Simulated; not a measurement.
# MoS2 (R-3m): one cell, many starting occupations (series 2)

DFT+U has many self-consistent solutions. How far apart do the states of MoS2 (R-3m) lie when only the starting occupations change? Cell and atoms stay fixed.

The COD entry's cell or inner coordinates are ideal or old and differ from later refinements, so a difference from it is no clean test against experiment.

Computed with an electronic-structure code (DFT PBE+U (U = 4 eV, J = 0.9 eV on Mo d), plane waves, PAW, unless a step's input says otherwise).

## Step 1: The structure to begin with

The structure is trigonal, space group R-3m (No. 166). The conventional cell has a = 3.171 Å, b = 3.171 Å, c = 18.345 Å, α = 90.00°, β = 90.00°, γ = 120.00°. Mo (site symmetry -3m) is surrounded by 6 S at 2.39 Å. S (site symmetry 3m) is surrounded by 3 Mo at 2.39 Å.

As a file:

```cif
data_structure
_symmetry_space_group_name_H-M 'P 1'
_symmetry_Int_Tables_number 1
_cell_length_a 6.3832
_cell_length_b 6.3832
_cell_length_c 12.7664
_cell_angle_alpha 28.764
_cell_angle_beta 28.764
_cell_angle_gamma 28.764
_cell_volume 106.50
loop_
_atom_site_label
_atom_site_type_symbol
_atom_site_fract_x
_atom_site_fract_y
_atom_site_fract_z
_atom_site_occupancy
Mo1 Mo 0.00000 0.00000 0.00000 1
S1 S 0.75000 0.75000 0.37500 1
S2 S 0.25000 0.25000 0.12500 1
Mo2 Mo 0.00000 0.00000 0.50000 1
S3 S 0.75000 0.75000 0.87500 1
S4 S 0.25000 0.25000 0.62500 1
```

Magnetic order typed: antiferromagnetic, doubled cell 0 0 1/2.

The runs: random orbitals: single harmonics, second filling; random orbitals: fully mixed, first filling; random orbitals: single harmonics, first filling; random orbitals: fully mixed, one electron more; random orbitals: drawn by pairs, first filling.

An earlier series on this cell reached its lowest free state from «random orbitals: single harmonics, first filling», perhaps among other starts.

## Step 2: Random orbitals: single harmonics, second filling

File input.yaml:

```yaml
crystal:
  lattice:
    - [1.58550029, 0.91538902, 6.11499825]
    - [-1.58550029, 0.91538902, 6.11499825]
    - [0.0, -3.66155608, 12.2299965]
  atoms:
    - { symbol: Mo, position: [0.0, 0.0, 0.0], spin: 0.3 }
    - { symbol: S, position: [0.75, 0.75, 0.375] }
    - { symbol: S, position: [0.25, 0.25, 0.125] }
    - { symbol: Mo, position: [0.0, 0.0, 0.5], spin: -0.3 }
    - { symbol: S, position: [0.75, 0.75, 0.875] }
    - { symbol: S, position: [0.25, 0.25, 0.625] }
basis:
  ecutwfc: 420
  ecutrho_ratio: 4
kpoints:
  mp_grid: { grid: [7, 7, 4] }
hamiltonian:
  xc: pbe
  hubbard:
    sites:
      - { site: 0, l: d, u: 4.0, j: 0.9, starting_ns: [{ spin: up, occupation_matrix: s0up }, { spin: down, occupation_matrix: s0down }] }
      - { site: 3, l: d, u: 4.0, j: 0.9, starting_ns: [{ spin: up, occupation_matrix: s3up }, { spin: down, occupation_matrix: s3down }] }
    occupation_matrices:
      s0up:
        matrix:
          - [0.97, 0.0, 0.0, 0.0, 0.0]
          - [0.0, 0.02, 0.0, 0.0, 0.0]
          - [0.0, 0.0, 0.02, 0.0, 0.0]
          - [0.0, 0.0, 0.0, 0.02, 0.0]
          - [0.0, 0.0, 0.0, 0.0, 0.02]
      s0down:
        matrix:
          - [0.02, 0.0, 0.0, 0.0, 0.0]
          - [0.0, 0.97, 0.0, 0.0, 0.0]
          - [0.0, 0.0, 0.02, 0.0, 0.0]
          - [0.0, 0.0, 0.0, 0.02, 0.0]
          - [0.0, 0.0, 0.0, 0.0, 0.02]
      s3up:
        matrix:
          - [0.02, 0.0, 0.0, 0.0, 0.0]
          - [0.0, 0.02, 0.0, 0.0, 0.0]
          - [0.0, 0.0, 0.02, 0.0, 0.0]
          - [0.0, 0.0, 0.0, 0.97, 0.0]
          - [0.0, 0.0, 0.0, 0.0, 0.02]
      s3down:
        matrix:
          - [0.02, 0.0, 0.0, 0.0, 0.0]
          - [0.0, 0.02, 0.0, 0.0, 0.0]
          - [0.0, 0.0, 0.02, 0.0, 0.0]
          - [0.0, 0.0, 0.0, 0.97, 0.0]
          - [0.0, 0.0, 0.0, 0.0, 0.02]
    ns_hold: { iters: 5 }
scf:
  occupations: { method: gaussian, width: 0.05 }
  lower_state_search: "off"
  max_iter: 150
output:
  forces: true
  stress: true
  eigenvalues: true
  populations: true
  hubbard: { sites: [{ site: 0, l: d }, { site: 3, l: d }] }
magnetization:
  spin_polarized: true
```

The typed matrices put 0.97 on the chosen orbitals and 0.02 on the others, and are held for 5 cycles.

Run with:

```sh
$ dft run input.yaml --threads 4 --pin off --max-ram 6144MiB --backend cpu --events-out ev --progress --plain --runs-dir out
```

Output, cut to the lines that bear on the results:

```text
Warning: crystal.symmetry: narrowed to the stabiliser of the occupation matrices — unitary ops 4 → 4, anti-unitary 4 → 0; lowered by the specified shells (site 0, l: d), (site 3, l: d); largest admitted image defect 4.4e-16, smallest excluded 9.5e-1 — at a splitting's scale: the group the [...]
Warning: RAYON_NUM_THREADS=4 ignored (pool sized by the plan → 4); use --threads N
[...]
Mo: projections on atomic orbitals take those of the free atom [Ar 3d10] 4s2 4p6 4d5 5s1, of charge +0.00 (hamiltonian.pseudopotentials.projection_atoms); the dataset's partial waves leave at most 6.0e-6 of an orbital's norm unspanned inside its sphere
S: projections on atomic orbitals take those of the free atom [Ne] 3s2 3p4, of charge +0.00 (hamiltonian.pseudopotentials.projection_atoms); the dataset's partial waves leave at most 1.6e-7 of an orbital's norm unspanned inside its sphere
[...]
Pseudopotentials: kind: paw
Pseudopotential: Mo, paw, valence charge 14, recommended cutoff 420 eV (normal), Mo.paw
Pseudopotential: S, paw, valence charge 6, recommended cutoff 420 eV (normal), S.paw
Functional definition: PBE
[...]
WARN: the starting moments were not kept: 1 of 2 ended reversed and 1 kept their direction, counting a site from 0.1 of the cell's largest site moment. The largest reversed, site 0 (counted from 0, in the order of the report's site_moments_mub), started with +0.3 μB and closes at -1.4e-1 [...]
WARN: hamiltonian.hubbard: on 4 of 4 specified blocks the occupation matrix of this SCF's result fails the test of the specified filling. At site 0 ↑ (sites count from 0 in the list of atoms of the cell that this SCF solves) the least filled combination of the orbitals specified full has [...]
  Mo0 d_4D dn     Tr n = 2.6509  λ = 0.291 0.459 0.491 0.553 0.857  [x2-y2 0.63 Eg(0.73)/Ag(1.00) | yz 0.42 Eg(0.75)/Ag(1.00) | xz 0.73 Eg(1.00)/Bg(1.00) | yz 0.48 Eg(0.52)/Ag(1.00) | xy 0.73 Eg(1.00)/Bg(1.00)]
  specified occupation → Mo0 d_4D up: matrix, ‖Δ‖_F = 1.0947, Tr Δ = -1.4246, displaced = 1.1731, d_λ = 0.8573; orbital distance = 1.2854
  specified occupation → Mo0 d_4D dn: matrix, ‖Δ‖_F = 1.1381, Tr Δ = -1.6009, displaced = 1.2050, d_λ = 0.8857; orbital distance = 1.2112
  Mo3 d_4D: site group D3d (-3m); on the run's cell C2h (2/m)
  Mo3 d_4D up     Tr n = 2.4746  λ = 0.284 0.468 0.476 0.483 0.764  [xy 0.87 Eg(1.00)/Bg(1.00) | z2 0.74 A1g(0.74)/Ag(1.00) | yz 0.71 Eg(0.92)/Ag(1.00) | xz 0.87 Eg(1.00)/Bg(1.00) | x2-y2 0.54 Eg(0.83)/Ag(1.00)]
  Mo3 d_4D dn     Tr n = 2.6509  λ = 0.291 0.459 0.491 0.553 0.857  [x2-y2 0.63 Eg(0.73)/Ag(1.00) | yz 0.42 Eg(0.75)/Ag(1.00) | xz 0.73 Eg(1.00)/Bg(1.00) | yz 0.48 Eg(0.52)/Ag(1.00) | xy 0.73 Eg(1.00)/Bg(1.00)]
  specified occupation → Mo3 d_4D up: matrix, ‖Δ‖_F = 0.9949, Tr Δ = -1.4246, displaced = 1.0749, d_λ = 0.8573; orbital distance = 0.9578
  specified occupation → Mo3 d_4D dn: matrix, ‖Δ‖_F = 1.3182, Tr Δ = -1.6009, displaced = 1.4222, d_λ = 0.8857; orbital distance = 1.4142
  Tr n, λ and their labels are of the run-group-symmetrised matrices; stabiliser: 8 of 16 elements of G0×{1,Θ} (closed), max defect 1.0e-6 at τ = 1.0e-3
```

Run time: 61 s. Hardware: 4 threads of Intel Xeon 6975P-C (Granite Rapids), shared host; peak memory 1.3 GiB.

End state: no gap, pressure 12.3 GPa, moments in spheres Mo -0.14 μB, largest force component 1.29 eV/Å, 4 symmetry operations imposed. The program reports that the typed filling wasn't kept. The opposed order was lost: the moments end parallel.

The shells' filling, with natural orbitals sorted by occupation:

```
         shell  channel  electrons  over 0.8  0.2 to 0.8  under 0.2
Mo 4d (atom 1)       up       2.47         0           5          0
Mo 4d (atom 1)     down       2.65         1           4          0
```

## Step 3: Random orbitals: fully mixed, first filling

File input.yaml:

```yaml
crystal:
  lattice:
    - [1.58550029, 0.91538902, 6.11499825]
    - [-1.58550029, 0.91538902, 6.11499825]
    - [0.0, -3.66155608, 12.2299965]
  atoms:
    - { symbol: Mo, position: [0.0, 0.0, 0.0], spin: 2.0 }
    - { symbol: S, position: [0.75, 0.75, 0.375] }
    - { symbol: S, position: [0.25, 0.25, 0.125] }
    - { symbol: Mo, position: [0.0, 0.0, 0.5], spin: -2.0 }
    - { symbol: S, position: [0.75, 0.75, 0.875] }
    - { symbol: S, position: [0.25, 0.25, 0.625] }
basis:
  ecutwfc: 420
  ecutrho_ratio: 4
kpoints:
  mp_grid: { grid: [7, 7, 4] }
hamiltonian:
  xc: pbe
  hubbard:
    sites:
      - { site: 0, l: d, u: 4.0, j: 0.9, starting_ns: [{ spin: up, occupation_matrix: s0up }, { spin: down, occupation_matrix: s0down }] }
      - { site: 3, l: d, u: 4.0, j: 0.9, starting_ns: [{ spin: up, occupation_matrix: s3up }, { spin: down, occupation_matrix: s3down }] }
    occupation_matrices:
      s0up:
        matrix:
          - [0.44714, 0.4653, 0.05779, -0.04479, -0.03847]
          - [0.4653, 0.55423, -0.06897, 0.0043, 0.02888]
          - [0.05779, -0.06897, 0.66418, -0.26216, -0.34667]
          - [-0.04479, 0.0043, -0.26216, 0.12776, 0.14145]
          - [-0.03847, 0.02888, -0.34667, 0.14145, 0.20669]
      s0down:
        matrix:
          - [0.02, 0.0, 0.0, 0.0, 0.0]
          - [0.0, 0.02, 0.0, 0.0, 0.0]
          - [0.0, 0.0, 0.02, 0.0, 0.0]
          - [0.0, 0.0, 0.0, 0.02, 0.0]
          - [0.0, 0.0, 0.0, 0.0, 0.02]
      s3up:
        matrix:
          - [0.02, 0.0, 0.0, 0.0, 0.0]
          - [0.0, 0.02, 0.0, 0.0, 0.0]
          - [0.0, 0.0, 0.02, 0.0, 0.0]
          - [0.0, 0.0, 0.0, 0.02, 0.0]
          - [0.0, 0.0, 0.0, 0.0, 0.02]
      s3down:
        matrix:
          - [0.44714, 0.4653, 0.05779, -0.04479, -0.03847]
          - [0.4653, 0.55423, -0.06897, 0.0043, 0.02888]
          - [0.05779, -0.06897, 0.66418, -0.26216, -0.34667]
          - [-0.04479, 0.0043, -0.26216, 0.12776, 0.14145]
          - [-0.03847, 0.02888, -0.34667, 0.14145, 0.20669]
    ns_hold: { iters: 5 }
scf:
  occupations: { method: gaussian, width: 0.05 }
  lower_state_search: "off"
  max_iter: 150
output:
  forces: true
  stress: true
  eigenvalues: true
  populations: true
  hubbard: { sites: [{ site: 0, l: d }, { site: 3, l: d }] }
magnetization:
  spin_polarized: true
```

The typed matrices are held for 5 cycles.

Run with:

```sh
$ dft run input.yaml --threads 4 --pin off --max-ram 6144MiB --backend cpu --events-out ev --progress --plain --runs-dir out
```

Output, cut to the lines that bear on the results:

```text
Warning: crystal.symmetry: narrowed to the stabiliser of the occupation matrices — unitary ops 4 → 2, anti-unitary 4 → 2; lowered by the specified shells (site 0, l: d), (site 3, l: d); largest admitted image defect 2.2e-16, smallest excluded 9.3e-1 — at a splitting's scale: the group the [...]
Warning: RAYON_NUM_THREADS=4 ignored (pool sized by the plan → 4); use --threads N
[...]
Mo: projections on atomic orbitals take those of the free atom [Ar 3d10] 4s2 4p6 4d5 5s1, of charge +0.00 (hamiltonian.pseudopotentials.projection_atoms); the dataset's partial waves leave at most 6.0e-6 of an orbital's norm unspanned inside its sphere
[...]
WARN: hamiltonian.hubbard: on 2 of 4 specified blocks the occupation matrix of this SCF's result fails the test of the specified filling. At site 0 ↑ (sites count from 0 in the list of atoms of the cell that this SCF solves) the least filled combination of the orbitals specified full has [...]
  Mo3 d_4D: site group D3d (-3m); on the run's cell C2h (2/m)
  Mo3 d_4D up     Tr n = 1.9372  λ = 0.249 0.262 0.446 0.480 0.500  [xy 0.84 Eg(1.00)/Bg(1.00) | z2 0.62 A1g(0.62)/Ag(1.00) | x2-y2 0.67 Eg(0.74)/Ag(1.00) | xz 0.84 Eg(1.00)/Bg(1.00) | yz 0.88 Eg(0.89)/Ag(1.00)]
  Mo3 d_4D dn     Tr n = 3.1875  λ = 0.459 0.483 0.573 0.802 0.870  [x2-y2 0.51 Eg(0.98)/Ag(1.00) | xz 0.71 Eg(1.00)/Bg(1.00) | yz 0.42 Eg(0.65)/Ag(1.00) | z2 0.62 A1g(0.62)/Ag(1.00) | xy 0.71 Eg(1.00)/Bg(1.00)]
  specified occupation → Mo3 d_4D up: matrix, ‖Δ‖_F = 0.8570, Tr Δ = -1.8372, displaced = 0.9186, d_λ = 0.8570; orbital distance = 0.0000
  specified occupation → Mo3 d_4D dn: matrix, ‖Δ‖_F = 1.2879, Tr Δ = -1.1875, displaced = 1.3828, d_λ = 0.8666; orbital distance = 1.6611
  Tr n, λ and their labels are of the run-group-symmetrised matrices; stabiliser: 8 of 16 elements of G0×{1,Θ} (closed), max defect 1.2e-4 at τ = 1.5e-3
```

It took 7.8 s on 4 threads of Intel Xeon 6975P-C (Granite Rapids), shared host; peak memory 0.98 GiB.

End state: no gap, pressure 12.8 GPa, moments in spheres Mo 0.89, -0.89 μB, largest force component 1.29 eV/Å, 2 symmetry operations imposed. The program reports that the typed filling wasn't kept.

The shells' filling, with natural orbitals sorted by occupation:

```
         shell  channel  electrons  over 0.8  0.2 to 0.8  under 0.2
Mo 4d (atom 1)       up       3.19         2           3          0
Mo 4d (atom 1)     down       1.94         0           5          0
Mo 4d (atom 4)       up       1.94         0           5          0
Mo 4d (atom 4)     down       3.19         2           3          0
```

[end of part 1 of 4]
